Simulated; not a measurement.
# ThPtSi (ThSiPt-type): Hubbard U from linear response

Aim: compute U for the open shells of ThPtSi (ThSiPt-type) from the response of their occupations, under several protocols, and apply it.

Computed with an electronic-structure code (DFT with U by linear response, scalar-relativistic, plane waves, PAW, unless a step's input says otherwise).

6 further runs of the same task are left out: 6 set aside as unsound or not needed.

### Step 1. Starting point

The structure is orthorhombic, space group Imma (No. 74). Conventional cell: a = 3.995 Å, b = 4.203 Å, c = 15.316 Å, α = 90.00°, β = 90.00°, γ = 90.00°. Around Pt (site symmetry mm2) lie 1 Si at 2.37 Å and 2 Pt at 2.72 Å. Si (site symmetry mm2) is surrounded by 2 Si at 2.32 Å and 1 Pt at 2.37 Å and 6 Th at 3.17 to 3.24 Å. Around Th (site symmetry mm2) lie 6 Pt at 3.10 to 3.46 Å and 6 Si at 3.17 to 3.24 Å.

Coordinates:

```cif
data_structure
_symmetry_space_group_name_H-M 'Imma'
_symmetry_Int_Tables_number 74
_cell_length_a 3.9952
_cell_length_b 4.2028
_cell_length_c 15.3164
_cell_angle_alpha 90.000
_cell_angle_beta 90.000
_cell_angle_gamma 90.000
_cell_volume 257.18
loop_
_atom_site_label
_atom_site_type_symbol
_atom_site_symmetry_multiplicity
_atom_site_Wyckoff_symbol
_atom_site_fract_x
_atom_site_fract_y
_atom_site_fract_z
_atom_site_occupancy
Pt1 Pt 4 e 0.00000 0.25000 0.94377 1
Si1 Si 4 e 0.00000 0.25000 0.78878 1
Th1 Th 4 e 0.50000 0.75000 0.87184 1
```

This cell comes from an earlier session at PBE: 21.432 Å³/atom at 0.00 GPa, on a 8×8×8 mesh, no gap.

The cell stays fixed from here on.

### Step 2. PBE, one shot, started from U = 0, 2×2×2 q-mesh, all-electron orthogonalised atomic projectors

input.yaml reads:

```yaml
crystal:
  lattice:
    - [-1.9976110143, 2.1014109203, 7.6581806406]
    - [1.9976110143, -2.1014109203, 7.6581806406]
    - [1.9976110143, 2.1014109203, -7.6581806406]
  atoms:
    - { symbol: Pt, position: [0.6937687064, 0.9437687064, 0.75] }
    - { symbol: Pt, position: [0.3062312936, 0.0562312936, 0.25] }
    - { symbol: Si, position: [0.5387849082, 0.7887849082, 0.75] }
    - { symbol: Si, position: [0.4612150918, 0.2112150918, 0.25] }
    - { symbol: Th, position: [0.1218425905, 0.3718425905, 0.75] }
    - { symbol: Th, position: [0.8781574095, 0.6281574095, 0.25] }
basis:
  ecutwfc: 420
  ecutrho_ratio: 4
kpoints:
  mp_grid: { grid: [8, 8, 8] }
hamiltonian:
  xc: pbe
  hubbard:
    sites: [{ species: Th, l: f, u_eff: linear-response }]
    lr: { qmesh: [2, 2, 2] }
scf:
  occupations: { method: gaussian, width: 0.05 }
output:
  forces: true
  stress: true
  eigenvalues: true
  populations: true
  hubbard: { sites: [{ species: Th, l: f }] }
  dos: { projected: true, de: 0.02 }
  write_density: true
  write_potential: true
  elf: true
  volumetric_format: npy
```

Run with:

```
> dft run input.yaml --threads 8 --pin off --max-ram 12288MiB --backend cpu --events-out ev --progress --plain --runs-dir out
```

The log of the run:

```text
Warning: output.stress: scf.convergence.dr2_threshold = 1e-7 eV (the SCF's general default) is looser than the 6e-10 eV advised for a printed stress (1e-10 eV for each atom of the cell: 6). What an SCF threshold leaves in a stress goes as its square root, and in the free energy as the threshold itself, and one threshold admits the most on a small cell: of the crystals measured, under no hybrid functional and no lock of the moments, on runs that ended without the residual-converged pass, on stresses that held no estimate of that error, the worst erred by over 100 MPa in a component at 1e-7 eV an atom and by under 5 at 1e-10. Set scf.convergence.dr2_threshold to 6e-10 eV or tighter. The threshold is an SCF's pass mark: one that does not reach it within its budget of iterations ends unconverged, or closes short of it on a stop that the run arms, and scf.convergence.dr2_threshold's page says what that costs each kind of run
Warning: RAYON_NUM_THREADS=8 ignored (pool sized by the plan → 8); use --threads N
basis.fft_grid_basis auto: the FFT boxes are laid along the combinations [[1, -1, 0], [0, 1, 0], [0, 1, 1]] of the cell's own vectors, 5.799, 8.189 and 3.995 Å long. The dense box has 40×60×27 points. Along the cell's own vectors, as sized, it would have 60×60×60, 3.33 times as many. Of the 8 symmetry operations that the crystal satisfies within crystal.symmetry.tolerance (time reversal apart; of a slab, those that keep its plane) the dense box along the cell's own vectors carries 8, and the one as laid loses 6 of those. basis.fft_grid_basis: typed keeps the cell's own vectors: state it where this run's energies or levels are differenced outside the engine with another run's, or held beside a run that keeps those vectors. Those combinations have planes normal to reciprocal vector 3, as the cell's own vectors have. Each planar average written beside output.write_density, output.write_potential has a row for each plane of the box: 27. The volumetric files lie along those combinations, not along the cell's own vectors: a cube or XSF file states them, and fields.json those of NumPy files.
Pt: projections on atomic orbitals take those of the free atom [Kr 4d10 4f14] 5s2 5p6 5d9 6s1, of charge +0.00 (hamiltonian.pseudopotentials.projection_atoms); the dataset's partial waves leave at most 9.1e-5 of an orbital's norm unspanned inside its sphere
Si: projections on atomic orbitals take those of the free atom [Ne] 3s2 3p2, of charge +0.00 (hamiltonian.pseudopotentials.projection_atoms); the dataset's partial waves leave at most 6.1e-8 of an orbital's norm unspanned inside its sphere
Th: projections on atomic orbitals take those of the free atom [Xe 4f14 5d10] 5f0 6s2 6p6 6d2 7s2, of charge +0.00 (hamiltonian.pseudopotentials.projection_atoms); the dataset's partial waves leave at most 9.8e-5 of an orbital's norm unspanned inside its sphere
Engine: dft, aarch64-unknown-linux-gnu
Pseudopotentials: kind: paw
Pseudopotential: Pt, paw, valence charge 18, recommended cutoff 420 eV (normal), Pt.paw
Pseudopotential: Si, paw, valence charge 4, recommended cutoff 420 eV (normal), Si.paw
Pseudopotential: Th, paw, valence charge 12, recommended cutoff 420 eV (normal), Th.paw
Functional definition: PBE
  parameter kappa = 0.804
  parameter beta = 0.06672455060314922
  exchange = pbe_x(kappa = kappa, mu = beta*pi^2/3)
  correlation = pbe_c(beta = beta)
davidson cushion auto → on  (block headroom 7 < Hubbard manifold empty extent 14; pin scf.eigensolver.cushion to override)
LR-U cycle 1: input U_eff = [0.000, 0.000] eV
Crystal: 6 atoms, lattice volume = 128.590 Å³
Basis set: ecut = 420 eV, 2509 PW (Γ), FFT grids on a1−a2, a2, a2+a3, exchange–correlation on 80×120×54 points (8 copies of the dense FFT grid, shifted against one another)
Bands: 41, of which v1, the nominal top of the filled ones, is band 34 counted from 1 (33 counted from 0)
Symmetry: 8 space group operations
Space group: Imma (ITA 74), of the structure as read, at distance tolerance 5.0e-5 Å
k-points: 95 of 512
Non-local potential: Pt, projectors of the file, l = 0: 3, l = 1: 2, l = 2: 2, l = 3: 1
Non-local potential: Si, projectors of the file, l = 0: 2, l = 1: 2, l = 2: 2
Non-local potential: Th, projectors of the file, l = 0: 3, l = 1: 2, l = 2: 2, l = 3: 3
PAW form: soft (Blöchl's): semilocal exchange-correlation on the pseudo side does not see the compensation charge
PAW one-centre angular grid: Pt, 590 points (default); XC on 64 Gauss nodes
PAW one-centre angular grid: Si, 110 points (default); XC on 64 Gauss nodes
PAW one-centre angular grid: Th, 590 points (default); XC on 64 Gauss nodes
Initial density: superposition of atomic densities (chi_scale 0.1, normalization cell, long waves of neutral atoms under a Hubbard term (reshape's long-wave potential 0.13 eV rms, cloud 3.42 Å wide))
Initial wavefunctions: pseudopotential atomic-orbital guess
Functional: x = pbe(κ = 0.804, μ = 0.2195149727645171), c = pbe(β = 0.06672455060314922)
SCF iter   1: F=—  HF=-52812.466326 eV  |F-HF|=—  |Δ(HF+E_count)|=         —  Δρ=2.70e-1  dr2=3.26e2  ethr=1.00e-1  ⟨swp⟩=3.5  Hψ=12814  notcnv=0
preconditioner: auto → Kerker (q_TF=auto, 2.453 Å⁻¹)  [metal: Δε(μ)=0.008 eV  Ē_g=7.980 eV  σ=0.050 eV  W_gap=0.09  n_scr=32 (ndim 8)  ℏωp=22.7 eV  f_vac=0.000  D(μ)=9.34/eV (n_scr^D=112)]
SCF iter   2: F=—  HF=-52796.043313 eV  |F-HF|=—  |Δ(HF+E_count)|=    1.64e1  Δρ=1.07e-1  dr2=2.44e1  ethr=1.00e-1  ⟨swp⟩=5.0  Hψ=13087  notcnv=0
SCF iter   3: F=—  HF=-52792.195062 eV  |F-HF|=—  |Δ(HF+E_count)|=    3.85e0  Δρ=5.04e-2  dr2=6.97e0  ethr=3.60e-2  ⟨swp⟩=2.2  Hψ=8666  notcnv=0
SCF iter   4: F=—  HF=-52791.640911 eV  |F-HF|=—  |Δ(HF+E_count)|=   5.54e-1  Δρ=3.91e-2  dr2=5.47e0  ethr=1.02e-2  ⟨swp⟩=6.0  Hψ=12644  notcnv=0  defer=7
SCF iter   5: F=—  HF=-52791.149500 eV  |F-HF|=—  |Δ(HF+E_count)|=   4.91e-1  Δρ=1.82e-2  dr2=1.46e0  ethr=8.04e-3  ⟨swp⟩=2.1  Hψ=8658  notcnv=0  defer=3
SCF iter   6: F=—  HF=-52791.049047 eV  |F-HF|=—  |Δ(HF+E_count)|=   1.00e-1  Δρ=9.56e-3  dr2=3.83e-1  ethr=2.14e-3  ⟨swp⟩=2.9  Hψ=8781  notcnv=0  defer=7
iter 7 solved again at ethr=9.72e-6 eV; its pass at ethr=5.63e-4 eV (dr2=6.61e-3 eV) is discarded
SCF iter   7: F=—  HF=-52791.035129 eV  |F-HF|=—  |Δ(HF+E_count)|=   1.39e-2  Δρ=1.52e-3  dr2=5.40e-3  ethr=9.72e-6  ⟨swp⟩=4.5  Hψ=21944  notcnv=0  defer=2
eigensolver tolerance schedule: the retry pair's looser diagonalisation over-reported the residual by 0.22 of it (diagonalisation noise at 0.23 of the residual, at the tolerance the schedule requests for it); recorded, not acted on — ethr = c·dr2/N_el stays at c = 1.0e-1
SCF iter   8: F=—  HF=-52791.034478 eV  |F-HF|=—  |Δ(HF+E_count)|=   6.51e-4  Δρ=1.11e-3  dr2=4.24e-3  ethr=7.94e-6  ⟨swp⟩=3.1  Hψ=9283  notcnv=0  defer=3
SCF iter   9: F=—  HF=-52791.034042 eV  |F-HF|=—  |Δ(HF+E_count)|=   4.37e-4  Δρ=6.01e-4  dr2=1.44e-3  ethr=6.23e-6  ⟨swp⟩=2.0  Hψ=8016  notcnv=0  defer=1
[... 8 lines left out ...]
SCF 1 converged in 17 iterations: F = -52791.033911 eV  dr2 = 2.33e-12
LR-U reference ψ shed before the perturbed-orbit SCFs — 0.15 GiB of wavefunction and exchange-operator storage released
NSCF: frozen V_eff on 95 k-points
NSCF: frozen V_eff on 300 k-points
DFPT response loops at q = (0, 0, -0.5) (fractional): preconditioner auto → Kerker (q_TF=auto, 2.453 Å⁻¹) (partly filled bands, converged f_vac=0.000); β = 1.00, the filter's whole step (`scf.mixing.beta` (0.50) is not read by the response loops under this deck's `scf.mixing.preconditioner`; to damp them name `kerker` or `kerker_dos`, under which they read `scf.mixing.beta`, and type it under 1.00, their step now; both keys bind the ground state too); Broyden in place of MSR1
NSCF: frozen V_eff on 300 k-points
DFPT response loops at q = (0, -0.5, 0) (fractional): mixed as the last ones told, above
NSCF: frozen V_eff on 300 k-points
DFPT response loops at q = (0, -0.5, -0.5) (fractional): mixed as the last ones told, above
NSCF: frozen V_eff on 95 k-points
DFPT response loops at q = (0, 0, 0) (fractional): mixed as the last ones told, above
NSCF: frozen V_eff on 190 k-points
DFPT response loops at q = (-0.5, -0.5, -0.5) (fractional): mixed as the last ones told, above
LR-U cycle 1: largest |computed − input| of the U and V asked for = 2.1502 eV
LR-U result after 1 cycle(s), on the 2×2×2 q mesh at shift [0, 0, 0]:
  orbit [4, 5]: n₀ = 0.6032, χ₀ = -0.3091 eV⁻¹, χ = -0.1856 eV⁻¹, U = 2.150 eV (written back: yes)
  q = [0.0000, 0.0000, 0.0000], weight 0.1250: sites [4] shifted on 95 pairs of k-points with 41 bands, 5 passes, the loops' stops and last bands leave some 1.1e-4 eV⁻¹ in χ
  q = [0.0000, 0.0000, -0.5000], weight 0.2500: sites [4] shifted on 150 pairs of k-points with 41 bands, 4 passes, the loops' stops and last bands leave some 1.2e-4 eV⁻¹ in χ
  q = [0.0000, -0.5000, 0.0000], weight 0.2500: sites [4] shifted on 150 pairs of k-points with 41 bands, 4 passes, the loops' stops and last bands leave some 1.7e-4 eV⁻¹ in χ
  q = [0.0000, -0.5000, -0.5000], weight 0.2500: sites [4] shifted on 150 pairs of k-points with 41 bands, 4 passes, the loops' stops and last bands leave some 1.6e-4 eV⁻¹ in χ
  q = [-0.5000, -0.5000, -0.5000], weight 0.1250: sites [4] shifted on 95 pairs of k-points with 41 bands, 7 passes, the loops' stops and last bands leave some 8.7e-5 eV⁻¹ in χ
[... 1 line left out ...]
preconditioner: auto → Kerker (q_TF=auto, 2.453 Å⁻¹)  [metal: Δε(μ)=0.001 eV  Ē_g=8.538 eV  σ=0.050 eV  W_gap=0.01  n_scr=32 (ndim 8)  ℏωp=22.7 eV  f_vac=0.000  D(μ)=6.60/eV (n_scr^D=52)]
SCF iter   2: F=—  HF=-52792.650201 eV  |F-HF|=—  |Δ(HF+E_count)|=    1.65e1  Δρ=8.42e-2  dr2=1.43e1  ethr=3.10e-3  ⟨swp⟩=7.4  Hψ=17233  notcnv=0  defer=172
SCF iter   3: F=—  HF=-52790.597465 eV  |F-HF|=—  |Δ(HF+E_count)|=    2.05e0  Δρ=3.26e-2  dr2=3.55e0  ethr=3.10e-3  ⟨swp⟩=4.1  Hψ=8882  notcnv=0  defer=191
SCF iter   4: F=—  HF=-52790.174635 eV  |F-HF|=—  |Δ(HF+E_count)|=   4.23e-1  Δρ=2.06e-2  dr2=1.78e0  ethr=3.10e-3  ⟨swp⟩=5.1  Hψ=8734  notcnv=0  defer=199
SCF iter   5: F=—  HF=-52789.980770 eV  |F-HF|=—  |Δ(HF+E_count)|=   1.94e-1  Δρ=5.87e-3  dr2=2.09e-1  ethr=2.62e-3  ⟨swp⟩=2.5  Hψ=4904  notcnv=0  defer=202
SCF iter   6: F=—  HF=-52789.960399 eV  |F-HF|=—  |Δ(HF+E_count)|=   2.04e-2  Δρ=2.80e-3  dr2=3.16e-2  ethr=3.07e-4  ⟨swp⟩=3.4  Hψ=5176  notcnv=0  defer=203
SCF iter   7: F=—  HF=-52789.957007 eV  |F-HF|=—  |Δ(HF+E_count)|=   3.39e-3  Δρ=4.30e-4  dr2=1.29e-3  ethr=4.64e-5  ⟨swp⟩=2.8  Hψ=5538  notcnv=0  defer=201
SCF iter   8: F=—  HF=-52789.956839 eV  |F-HF|=—  |Δ(HF+E_count)|=   1.68e-4  Δρ=2.33e-4  dr2=1.65e-4  ethr=1.90e-6  ⟨swp⟩=2.2  Hψ=5195  notcnv=0  defer=201
SCF iter   9: F=—  HF=-52789.956818 eV  |F-HF|=—  |Δ(HF+E_count)|=   2.09e-5  Δρ=4.76e-5  dr2=1.46e-5  ethr=2.42e-7  ⟨swp⟩=2.0  Hψ=4951  notcnv=0  defer=201
SCF iter  10: F=—  HF=-52789.956824 eV  |F-HF|=—  |Δ(HF+E_count)|=   5.99e-6  Δρ=1.29e-5  dr2=4.08e-7  ethr=2.14e-8  ⟨swp⟩=2.4  Hψ=5574  notcnv=0  defer=201
SCF iter  11: F=-52789.956824 eV  HF=-52789.956824 eV  |F-HF|=1.61e-9  |Δ(HF+E_count)|=   5.69e-8  Δρ=1.12e-6  dr2=2.92e-9  ethr=1.47e-10  ⟨swp⟩=25.4  Hψ=38270  notcnv=0
SCF 2 converged in 11 iterations: F = -52789.956824 eV  dr2 = 2.92e-9
SCF converged after 11 iterations
Free energy (F): -52789.956824 eV
Harris-Foulkes:  -52789.956824 eV  (|F-HF|=1.61e-9)
Internal energy: -52789.953850 eV  (E = F + TS)
E sigma→0 (E₀):  -52789.955337 eV
Entropy (-TS):   -0.002973 eV (-0.496 meV/atom)
Fermi energy:    15.725704 eV
--- Per-component energies (eV) ---
  E_band       = -472.979769
  E_kinetic    = 1811.653301
  E_local      = -6425.584837  (includes V_loc(G=0)·N_el)
  E_nonlocal   = 759.808274
  E_hartree    = 2557.594549
  E_xc         = -1416.947816
  E_vxc        = -1060.945122  (∫ρ·V_xc dr)
  E_hubbard    = 0.927438  (on-site DFT+U / exact-exchange correction)
  E_vhub       = 0.894380  (the Hubbard potential's part of the band-sum identity)
  E_paw        = -44028.237286  (= ΣΔE_a)
  E_vpaw       = -673.998438  (= ΣTr[D̂ρ^β])
  E_aug_tail   = 0.000403  (compensation charges beyond the density's cutoff)
  E_ewald      = -6049.167877
  E_smearing   = -0.002973  (= −TS)
  E_closure    = 0.000000  (closes the sum)
  Σ components = -52789.956824   (vs F -52789.956824, Δ=0.00e0)
--- Forces (eV/Å), atoms counted from 1 ---
  atom   1  Pt    -0.00000000     0.00000000     0.10034561
  atom   2  Pt     0.00000000    -0.00000000    -0.10034561
  atom   3  Si    -0.00000000    -0.00000000     0.02530977
  atom   4  Si     0.00000000     0.00000000    -0.02530977
  atom   5  Th    -0.00000000    -0.00000000    -0.07774833
  atom   6  Th     0.00000000     0.00000000     0.07774833
  max |Σ_I F_I| component: 1.39e-17 eV/Å
--- Stress (GPa, compression-positive) ---
        1.699521       0.000000      -0.000000
        0.000000       1.793095      -0.000000
       -0.000000      -0.000000       0.195536
  P = ⅓ Tr σ = 1.2294 GPa (12.294 kbar)
--- Band table (eV; the first three rows and the last of 95) ---
  k-point 0: bands = ["-82.8588", "-82.8438", "-37.2120", "-37.1329", "-37.1072", "-37.0606", "-37.0317", "-36.9616", "-24.2943", "-24.2804", "-2.4885", "-2.1157", "-2.0907", "-2.0329", "-1.9477", "-1.8971", "4.8018", "8.3641", "9.6619", "10.8102", "10.9749", "11.0225", "11.4847", "11.6337", "11.7973", "12.0448", "12.2988", "12.7271", "12.7291", "13.1714", "13.7749", "14.4689", "14.9571", "15.3847", "16.5979", "17.2430", "17.3074", "17.3167", "17.7673", "18.2522", "18.2781"]
  k-point 1: bands = ["-82.8583", "-82.8443", "-37.2119", "-37.1512", "-37.0864", "-37.0600", "-37.0331", "-36.9643", "-24.2889", "-24.2762", "-2.4437", "-2.1871", "-2.1530", "-2.0573", "-1.9995", "-1.9918", "5.0922", "8.5506", "9.7832", "10.6383", "11.1189", "11.1889", "11.2670", "11.5543", "11.6747", "12.0906", "12.3050", "12.3341", "13.0160", "13.0178", "13.8357", "15.1410", "15.3273", "15.5481", "15.6670", "16.7089", "17.2183", "17.4684", "17.8403", "17.9110", "18.0909"]
  k-point 2: bands = ["-82.8566", "-82.8458", "-37.2112", "-37.1738", "-37.0579", "-37.0569", "-37.0372", "-36.9724", "-24.2765", "-24.2671", "-2.3636", "-2.3163", "-2.2777", "-2.2194", "-2.1646", "-2.0140", "5.6910", "8.4101", "10.0503", "10.5055", "10.8828", "11.2694", "11.4992", "11.5549", "11.9792", "12.2372", "12.4099", "12.4530", "12.7789", "13.0472", "13.8210", "14.3931", "14.9002", "16.0013", "16.3257", "16.5857", "17.0303", "17.2079", "17.7449", "17.9437", "18.2098"]
  k-point 94: bands = ["-82.8588", "-82.8439", "-37.2120", "-37.1329", "-37.1072", "-37.0606", "-37.0317", "-36.9616", "-24.2894", "-24.2853", "-2.3494", "-2.1928", "-2.1371", "-2.0688", "-1.9480", "-1.8965", "5.0143", "7.6170", "10.5079", "10.8586", "10.9092", "11.1441", "11.4021", "11.4906", "11.6681", "11.9387", "12.6596", "12.7170", "13.1194", "13.2183", "13.2283", "14.1079", "14.9044", "15.4842", "16.9596", "17.0736", "17.4774", "17.7148", "17.7870", "17.8087", "18.0835"]
Occupation matrices written to <dir>
--- Löwdin populations: 6 sites ---
  site symbol       q [e]
     0     Pt     17.8072
     1     Pt     17.8072
     2     Si      4.0631
     3     Si      4.0631
     4     Th     11.9236
     5     Th     11.9236
  spilling = 0.006059 (of n_electrons = 68.000000)
--- Occupation matrices: 2 shells (run DFT+U table (all-electron-ortho-atomic); ε = 2.55e-4) ---
  Th4 f_5F: site group C2v (mm2)
  Th4 f_5F -      Tr n = 0.2233  λ = 0.019 0.023 0.025 0.033 0.037 0.040 0.046  [xz2 0.65 B1(1.00) | yz2 0.72 B2(1.00) | z3 0.95 A1(1.00) | x(x2-3y2) 0.65 B1(1.00) | z(x2-y2) 0.95 A1(1.00) | xyz 1.00 A2(1.00) | y(3x2-y2) 0.72 B2(1.00)]
  Th5 f_5F: site group C2v (mm2)
  Th5 f_5F -      Tr n = 0.2233  λ = 0.019 0.023 0.025 0.033 0.037 0.040 0.046  [xz2 0.65 B1(1.00) | yz2 0.72 B2(1.00) | z3 0.95 A1(1.00) | x(x2-3y2) 0.65 B1(1.00) | z(x2-y2) 0.95 A1(1.00) | xyz 1.00 A2(1.00) | y(3x2-y2) 0.72 B2(1.00)]
  Tr n, λ and their labels are of the run-group-symmetrised matrices; stabiliser: 16 of 16 elements of G0×{1,Θ} (closed), max defect 2.0e-16 at τ = 5.4e-5
```

Run time: 2.6 min. Hardware: 8 threads of Arm Neoverse V1, shared host; peak memory 2.4 GiB.

This gives: volume 21.432 Å³/atom, pressure 1.23 GPa, no gap.

U = χ0⁻¹ − χ⁻¹ is taken from the full response matrices; their on-site elements and the result:

| shell on atoms | occupation in the state that responds | χ0 (1/eV) | χ (1/eV) | U (eV) |
| --- | --- | --- | --- | --- |
| Th 5, 6 | 0.60 | -0.309 | -0.186 | 2.15 |

The density of states, summed over windows 1 eV wide (Fermi level at zero):

| from | to | total | Pt 5d | Th 6d | Si 3p | Th 5f |
| --- | --- | --- | --- | --- | --- | --- |
| -7 | -6 | 0.39 | 0.07 | 0.04 | 0.09 | 0.01 |
| -6 | -5 | 3.56 | 1.34 | 0.49 | 0.82 | 0.03 |
| -5 | -4 | 7.62 | 5.32 | 0.77 | 0.77 | 0.09 |
| -4 | -3 | 7.01 | 4.44 | 0.92 | 0.94 | 0.11 |
| -3 | -2 | 6.81 | 4.49 | 0.73 | 0.90 | 0.17 |
| -2 | -1 | 3.04 | 1.01 | 0.81 | 0.64 | 0.13 |
| -1 | 0 | 3.69 | 0.78 | 1.38 | 0.62 | 0.30 |
| 0 | 1 | 3.94 | 0.44 | 1.97 | 0.43 | 0.51 |

The projection uses the shells of the potentials' files: it has no valence p orbitals on Pt, so such weight is missing from the shares.

(Part 1 of 4 ends here.)
